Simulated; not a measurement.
# ZrS₂: a line through an energy map

How does the energy of ZrS₂ (P-3m1, No. 164; 3 atoms in the cell) vary with normal strain along z, at engineering shear strain xy = 0.0 %?

Method: DFT LDA, scalar-relativistic, plane waves, PAW.

### Step 1. Starting point

The structure is trigonal, space group P-3m1 (No. 164). The conventional cell has a = 3.596 Å, b = 3.596 Å, c = 5.649 Å, α = 90.00°, β = 90.00°, γ = 120.00°. Around Zr (site symmetry -3m) lie 6 S at 2.53 Å. S (site symmetry 3m) has 3 Zr at 2.53 Å as nearest neighbours.

Coordinates:

```
CELL_PARAMETERS angstrom
3.59578 0.00000 0.00000
-1.79789 3.11403 0.00000
0.00000 0.00000 5.64909
ATOMIC_POSITIONS crystal
Zr 0.00000 0.00000 0.00000
S 0.33333 0.66667 0.25701
S 0.66667 0.33333 0.74299
```

It is the result of an earlier relaxation at this level (volume 21.08 Å³/atom; gap on the mesh: 0.46 eV).

### Step 2. The scan

The energy is mapped over two homogeneous strains (x along [1 0 0], y along [1 2 0], z along [0 0 1] of the conventional cell).

- engineering shear strain xy: 7 values from −14.0 to 14.0 %
- normal strain along z: 7 values from −11.0 to 11.0 %

Nothing else is relaxed (fractional coordinates fixed). Energies count from the relaxed crystal. Points are written as (first, second).

### Step 3. Grid point (0.0 %, −11.0 %)

The input, input.yaml:

```yaml
crystal:
  lattice:
    - [3.5957764694, 0.0, 0.0]
    - [-1.7978882347, 3.1140337688, 0.0]
    - [0.0, 0.0, 5.0276882048]
  atoms:
    - { symbol: Zr, position: [0.0, 0.0, 0.0] }
    - { symbol: S, position: [0.3333333333, 0.6666666667, 0.2570116239] }
    - { symbol: S, position: [0.6666666667, 0.3333333333, 0.7429883761] }
basis:
  ecutwfc: 420
kpoints:
  mp_grid: { grid: [12, 12, 6] }
hamiltonian:
  xc: lda
  pseudopotentials: { kind: paw, paw: { folder: soft_1 } }
scf:
  occupations: { method: gaussian, width: 0.05 }
output:
  forces: true
  stress: true
  eigenvalues: true
```

On the command line:

```sh
dft run input.yaml --threads 1 --pin off --max-ram 2048MiB --backend cpu --events-out ev --progress --plain --runs-dir out
```

What it wrote, cut to the lines that bear on the results:

```text
Warning: <dir> the record states the generating functional pbe (its physics header spells it `PBE`), which answers neither for hamiltonian.xc's functional nor for the lda family's — results may be inconsistent (PPs are generated against a specific XC)
[...]
Warning: RAYON_NUM_THREADS=1 ignored (pool sized by the plan → 1); use --threads N
[...]
Pseudopotentials: kind: paw
Pseudopotential: Zr, paw, valence charge 12, recommended cutoff 420 eV (normal), <dir>
Pseudopotential: S, paw, valence charge 6, recommended cutoff 420 eV (normal), <dir>
Functional definition: SPW92
[...]
Crystal: 3 atoms, lattice volume = 56.297 Å³
Basis set: ecut = 420 eV, 1085 PW (Γ)
Bands: 16, of which v1, the nominal top of the filled ones, is band 12 counted from 1 (11 counted from 0)
Symmetry: 12 space group operations
Space group: P-3m1 (ITA 164), of the structure as read, at distance tolerance 3.8e-5 Å
k-points: 100 of 864
[...]
SCF iter   1: F=—  HF=-5822.283516 eV  |F-HF|=—  |Δ(HF+E_count)|=         —  Δρ=5.67e-2  dr2=5.37e0  ethr=3.10e-3  ⟨swp⟩=6.3  Hψ=10085  notcnv=0
[...]
SCF iter   7: F=-5820.896721 eV  HF=-5820.896721 eV  |F-HF|=7.95e-10  |Δ(HF+E_count)|=   9.83e-8  Δρ=3.66e-6  dr2=3.82e-9  ethr=4.17e-10  ⟨swp⟩=8.0  Hψ=8932  notcnv=0
[...]
SCF converged after 7 iterations
Free energy (F): -5820.896721 eV
[...]
E sigma→0 (E₀):  -5820.896721 eV
Fermi energy:    10.484938 eV
[...]
--- Forces (eV/Å), atoms counted from 1 ---
  atom   1  Zr     0.00000000    -0.00000000     0.00000000
  atom   2  S      0.00000000    -0.00000000     1.65701606
  atom   3  S      0.00000000     0.00000000    -1.65701606
[...]
--- Stress (GPa, compression-positive) ---
       11.746784      -0.000000       0.000000
        0.000000      11.746784       0.000000
        0.000000       0.000000      19.413918
  P = ⅓ Tr σ = 14.3025 GPa (143.025 kbar)
--- Band table (eV; the first three rows and the last of 100) ---
  k-point 0: bands = ["-38.8582", "-17.1151", "-16.9283", "-16.9283", "-4.0248", "-1.3673", "4.1593", "5.8390", "5.8390", "9.4524", "9.4524", "10.2818", "10.9685", "10.9685", "12.4677", "14.6884"]
[...]
```

Run time: 9.7 s. Hardware: 1 thread of Arm Neoverse N1, shared host; peak memory 0.34 GiB.

On the map this point reads 133 meV/atom.

### Step 4. The run at (0.0 %, −7.3 %)

Changes to input.yaml since step 3:

```diff
@@ -4,3 +4,3 @@
     - [-1.7978882347, 3.1140337688, 0.0]
-    - [0.0, 0.0, 5.0276882048]
+    - [0.0, 0.0, 5.2350097297]
   atoms:
```

On the command line:

```sh
dft run input.yaml --threads 1 --pin off --max-ram 2048MiB --backend cpu --events-out ev --progress --plain --runs-dir out
```

What it wrote, cut to the lines that bear on the results:

```text
Warning: <dir> the record states the generating functional pbe (its physics header spells it `PBE`), which answers neither for hamiltonian.xc's functional nor for the lda family's — results may be inconsistent (PPs are generated against a specific XC)
[...]
Warning: RAYON_NUM_THREADS=1 ignored (pool sized by the plan → 1); use --threads N
[...]
[... 4 set-up lines as earlier in the session ...]
[...]
Crystal: 3 atoms, lattice volume = 58.618 Å³
Basis set: ecut = 420 eV, 1145 PW (Γ)
Bands: 16, of which v1, the nominal top of the filled ones, is band 12 counted from 1 (11 counted from 0)
[... 1 set-up line as earlier in the session ...]
Space group: P-3m1 (ITA 164), of the structure as read, at distance tolerance 3.9e-5 Å
k-points: 100 of 864
[...]
SCF iter   1: F=—  HF=-5822.538188 eV  |F-HF|=—  |Δ(HF+E_count)|=         —  Δρ=5.57e-2  dr2=5.77e0  ethr=3.10e-3  ⟨swp⟩=6.1  Hψ=10016  notcnv=0
[...]
SCF iter   8: F=-5821.124666 eV  HF=-5821.124666 eV  |F-HF|=3.30e-10  |Δ(HF+E_count)|=   3.11e-8  Δρ=3.00e-6  dr2=6.75e-9  ethr=4.17e-10  ⟨swp⟩=6.4  Hψ=7763  notcnv=0
[...]
SCF converged after 8 iterations
Free energy (F): -5821.124666 eV
[...]
E sigma→0 (E₀):  -5821.124666 eV
Fermi energy:    9.693512 eV
[...]
--- Forces (eV/Å), atoms counted from 1 ---
  atom   1  Zr     0.00000000    -0.00000000     0.00000000
  atom   2  S     -0.00000000     0.00000000     1.12473114
  atom   3  S      0.00000000    -0.00000000    -1.12473114
[...]
--- Stress (GPa, compression-positive) ---
        6.937311       0.000000      -0.000000
        0.000000       6.937311      -0.000000
        0.000000      -0.000000      12.189183
  P = ⅓ Tr σ = 8.6879 GPa (86.879 kbar)
--- Band table (eV; the first three rows and the last of 100) ---
  k-point 0: bands = ["-39.5608", "-17.7899", "-17.6001", "-17.6001", "-4.4192", "-2.0924", "3.7264", "5.5152", "5.5152", "8.8497", "8.8497", "9.4946", "10.3860", "10.3860", "11.6126", "14.0820"]
[...]
```

Wall time 10 s (1 thread of Arm Neoverse N1, shared host); peak memory 0.34 GiB.

Energy on the map's scale: 57 meV/atom.

### Step 5. Point (0.0 %, −3.7 %)

Changes to input.yaml since step 4:

```diff
@@ -4,3 +4,3 @@
     - [-1.7978882347, 3.1140337688, 0.0]
-    - [0.0, 0.0, 5.2350097297]
+    - [0.0, 0.0, 5.4417663457]
   atoms:
```

On the command line:

```sh
dft run input.yaml --threads 1 --pin off --max-ram 2048MiB --backend cpu --events-out ev --progress --plain --runs-dir out
```

What it wrote, cut to the lines that bear on the results:

```text
[...]
SCF converged after 8 iterations
Free energy (F): -5821.253528 eV
[...]
E sigma→0 (E₀):  -5821.253528 eV
Fermi energy:    8.966496 eV
[...]
--- Forces (eV/Å), atoms counted from 1 ---
  atom   1  Zr    -0.00000000     0.00000000     0.00000000
  atom   2  S     -0.00000000    -0.00000000     0.56669940
  atom   3  S      0.00000000     0.00000000    -0.56669940
[...]
--- Stress (GPa, compression-positive) ---
        3.076425      -0.000000      -0.000000
       -0.000000       3.076425      -0.000000
        0.000000      -0.000000       5.768943
  P = ⅓ Tr σ = 3.9739 GPa (39.739 kbar)
--- Band table (eV; the first three rows and the last of 100) ---
  k-point 0: bands = ["-40.2155", "-18.4150", "-18.2278", "-18.2278", "-4.7860", "-2.7477", "3.3324", "5.2264", "5.2264", "8.3098", "8.3098", "8.7585", "9.8521", "9.8521", "10.8054", "13.3786"]
[...]
```

Wall time 12 s (1 thread of Arm Neoverse N1, shared host); peak memory 0.34 GiB.

That is 14 meV/atom from the zero.

### Step 6. Point (0.0 %, 3.7 %)

Changes to input.yaml since step 5:

```diff
@@ -4,3 +4,3 @@
     - [-1.7978882347, 3.1140337688, 0.0]
-    - [0.0, 0.0, 5.4417663457]
+    - [0.0, 0.0, 5.8564093955]
   atoms:
```

On the command line:

```sh
dft run input.yaml --threads 1 --pin off --max-ram 2048MiB --backend cpu --events-out ev --progress --plain --runs-dir out
```

What it wrote, cut to the lines that bear on the results:

```text
Warning: <dir> the record states the generating functional pbe (its physics header spells it `PBE`), which answers neither for hamiltonian.xc's functional nor for the lda family's — results may be inconsistent (PPs are generated against a specific XC)
[...]
Warning: RAYON_NUM_THREADS=1 ignored (pool sized by the plan → 1); use --threads N
[...]
[... 4 set-up lines as earlier in the session ...]
[...]
Crystal: 3 atoms, lattice volume = 65.576 Å³
Basis set: ecut = 420 eV, 1279 PW (Γ)
Bands: 16, of which v1, the nominal top of the filled ones, is band 12 counted from 1 (11 counted from 0)
[... 1 set-up line as earlier in the session ...]
Space group: P-3m1 (ITA 164), of the structure as read, at distance tolerance 4.0e-5 Å
k-points: 100 of 864
[...]
SCF iter   1: F=—  HF=-5822.808960 eV  |F-HF|=—  |Δ(HF+E_count)|=         —  Δρ=5.49e-2  dr2=7.63e0  ethr=3.10e-3  ⟨swp⟩=6.1  Hψ=9852  notcnv=0
[...]
SCF iter   8: F=-5821.256805 eV  HF=-5821.256805 eV  |F-HF|=1.61e-9  |Δ(HF+E_count)|=   1.38e-7  Δρ=4.73e-6  dr2=2.26e-8  ethr=4.17e-10  ⟨swp⟩=7.3  Hψ=8267  notcnv=0
[...]
SCF converged after 8 iterations
Free energy (F): -5821.256805 eV
[...]
E sigma→0 (E₀):  -5821.256805 eV
Fermi energy:    7.673943 eV
[...]
--- Forces (eV/Å), atoms counted from 1 ---
  atom   1  Zr    -0.00000000     0.00000000     0.00000000
  atom   2  S      0.00000000    -0.00000000    -0.56835171
  atom   3  S      0.00000000     0.00000000     0.56835171
[...]
--- Stress (GPa, compression-positive) ---
       -2.464677       0.000000       0.000000
        0.000000      -2.464677       0.000000
        0.000000       0.000000      -5.147714
  P = ⅓ Tr σ = -3.3590 GPa (-33.590 kbar)
--- Band table (eV; the first three rows and the last of 100) ---
  k-point 0: bands = ["-41.4074", "-19.5443", "-19.3762", "-19.3762", "-5.4509", "-3.8857", "2.6295", "4.7340", "4.7340", "7.3825", "7.3825", "7.4163", "8.8952", "8.8952", "9.3318", "12.0518"]
[...]
```

Wall time 11 s (1 thread of Arm Neoverse N1, shared host); peak memory 0.35 GiB.

On the map this point reads 13 meV/atom.

### Step 7. Grid point (0.0 %, 7.3 %)

Changes to input.yaml since step 6:

```diff
@@ -4,3 +4,3 @@
     - [-1.7978882347, 3.1140337688, 0.0]
-    - [0.0, 0.0, 5.8564093955]
+    - [0.0, 0.0, 6.0631660115]
   atoms:
@@ -22 +22,5 @@
   eigenvalues: true
+  write_density: true
+  write_potential: true
+  elf: true
+  volumetric_format: npy
```

On the command line:

```sh
dft run input.yaml --threads 1 --pin off --max-ram 2048MiB --backend cpu --events-out ev --progress --plain --runs-dir out
```

What it wrote, cut to the lines that bear on the results:

```text
[...]
SCF converged after 8 iterations
Free energy (F): -5821.148346 eV
[...]
E sigma→0 (E₀):  -5821.148346 eV
Fermi energy:    7.181701 eV
[...]
--- Forces (eV/Å), atoms counted from 1 ---
  atom   1  Zr     0.00000000    -0.00000000     0.00000000
  atom   2  S      0.00000000     0.00000000    -1.11710639
  atom   3  S      0.00000000    -0.00000000     1.11710639
[...]
--- Stress (GPa, compression-positive) ---
       -4.361822       0.000000       0.000000
       -0.000000      -4.361822      -0.000000
        0.000000      -0.000000      -9.783467
  P = ⅓ Tr σ = -6.1690 GPa (-61.690 kbar)
--- Band table (eV; the first three rows and the last of 100) ---
  k-point 0: bands = ["-41.9486", "-20.0539", "-19.9005", "-19.9005", "-5.7509", "-4.3780", "2.3124", "4.5245", "4.5245", "6.8083", "6.9854", "6.9854", "8.4642", "8.4642", "8.6676", "11.4318"]
[...]
```

Run time: 17 s. Hardware: 1 thread of Arm Neoverse N1, shared host; peak memory 0.36 GiB.

Density in a lattice plane of the grid's cell (edges 3.60 and 6.06 Å, at 0.000 of the third edge), which holds Zr.

Ten even steps from ' ' (0.01 e/Å³) to '@' (4.13 e/Å³):
```
@@@@##--              --##@@
##++--..              ..--++
::....                  ....
                            
              ..            
                            
                            
                            
                            
                            
                            
                            
                            
                            
              ..            
                            
::....                  ....
##++--..              ..--++
@@@@##--              --##@@
%%@@%%--..          ..--%%@@
```
Columns run along the first of these edges and rows up along the second, over one cell in 14 and 20 even steps from the bottom left corner. Atoms in the plane (fractional): Zr at (0.00, 0.00).

ELF in the same plane.

Ten even steps from ' ' (0.01) to '@' (0.80):
```
++##@@##::..::--::..::##@@##
@@@@%%==::--++**++--::==%%@@
++++--::--**%%%%%%**--::--++
    ..--**%%@@@@@@%%**--..  
    ::==##@@@@@@@@@@##==::  
    ::==##@@@@@@@@@@##==::  
    ..--**%%@@@@@@%%**--..  
      ..--++******++--..    
          ..........        
                            
          ..........        
      ..--++******++--..    
    ..--**%%@@@@@@%%**--..  
    ::==##@@@@@@@@@@##==::  
    ::==##@@@@@@@@@@##==::  
    ..--**%%@@@@@@%%**--..  
++++--::--**%%%%%%**--::--++
@@@@%%==::--++**++--::==%%@@
++##@@##::..::--::..::##@@##
  ==@@%%--....::....--%%@@==
```
Columns run along the first of these edges and rows up along the second, over one cell in 14 and 20 even steps from the bottom left corner. Atoms in the plane (fractional): Zr at (0.00, 0.00).

Both are smooth fields of the valence electrons: close to the nuclei they are not physical.

Maxima of ELF outside the ion cores: 0.91 beside S, off the lines to its neighbours, 0.9 Å from S.

That is 49 meV/atom from the zero.

### Step 8. The run at (0.0 %, 11.0 %)

Changes to input.yaml since step 7:

```diff
@@ -4,3 +4,3 @@
     - [-1.7978882347, 3.1140337688, 0.0]
-    - [0.0, 0.0, 6.0631660115]
+    - [0.0, 0.0, 6.2704875364]
   atoms:
@@ -22,5 +22 @@
   eigenvalues: true
-  write_density: true
-  write_potential: true
-  elf: true
-  volumetric_format: npy
```

On the command line:

```sh
dft run input.yaml --threads 1 --pin off --max-ram 2048MiB --backend cpu --events-out ev --progress --plain --runs-dir out
```

What it wrote, cut to the lines that bear on the results:

```text
[...]
SCF converged after 9 iterations
Free energy (F): -5820.975710 eV
[...]
E sigma→0 (E₀):  -5820.975710 eV
Entropy (-TS):   -0.000000 eV (-0.000 meV/atom)
Fermi energy:    6.745938 eV
[...]
--- Forces (eV/Å), atoms counted from 1 ---
  atom   1  Zr     0.00000000     0.00000000     0.00000000
  atom   2  S     -0.00000000    -0.00000000    -1.64332017
  atom   3  S     -0.00000000     0.00000000     1.64332017
[...]
--- Stress (GPa, compression-positive) ---
       -5.806988       0.000000      -0.000000
        0.000000      -5.806988      -0.000000
        0.000000      -0.000000     -13.972855
  P = ⅓ Tr σ = -8.5289 GPa (-85.289 kbar)
--- Band table (eV; the first three rows and the last of 100) ---
  k-point 0: bands = ["-42.4597", "-20.5335", "-20.3973", "-20.3973", "-6.0328", "-4.8287", "2.0118", "4.3345", "4.3345", "6.2362", "6.6237", "6.6237", "8.0450", "8.0570", "8.0570", "10.8381"]
[...]
```

It took 12 s on 1 thread of Arm Neoverse N1, shared host; peak memory 0.36 GiB.

Energy on the map's scale: 106 meV/atom.

### Step 9. What came out

```
normal strain along z (%)  step  energy (meV/atom)  slope (meV/atom per %)  pressure (GPa)  band gap on the k-mesh (eV)  largest force on an atom (eV/Å)
                    −11.0     3                133                   −25.5            14.3                         0.41                             1.66
                     −7.3     4                 57                   −16.0             8.7                         0.40                             1.12
                     −3.7     5                 14                    −7.6             4.0                         0.42                             0.57
                      0.0     –                  0                     0.0             0.0                         0.46                             0.00
                      3.7     6                 13                     6.8            −3.4                         0.51                             0.57
                      7.3     7                 49                    12.9            −6.2                         0.40                             1.12
                     11.0     8                106                    18.4            −8.5                         0.25                             1.64
```

Energies count from the relaxed crystal. Rows without a step come from runs not printed here or follow by symmetry. Slopes come from the forces (and the stress, where the cell changes), not from differences of energies.

What this shows: Along the line the energy is lowest at 0.0 %, 0 meV/atom from the zero. A fit to energies and slopes at the lowest point and its two neighbours puts the minimum at 0.02 %, with a curvature of about 2 meV/atom per %². Divided by the reference volume, that is a stiffness of about 150 GPa for this pattern of strain, with the ions clamped. The highest point computed, at −11.0 %, lies 133 meV/atom above the lowest. This is one cut through a surface in two coordinates; it holds the lowest point sampled, which need not be a minimum. The gap on the mesh closes on part of the grid.

These are semilocal Kohn-Sham gaps, which aren't the measured quantity. Such gaps usually fall short of the measured ones.
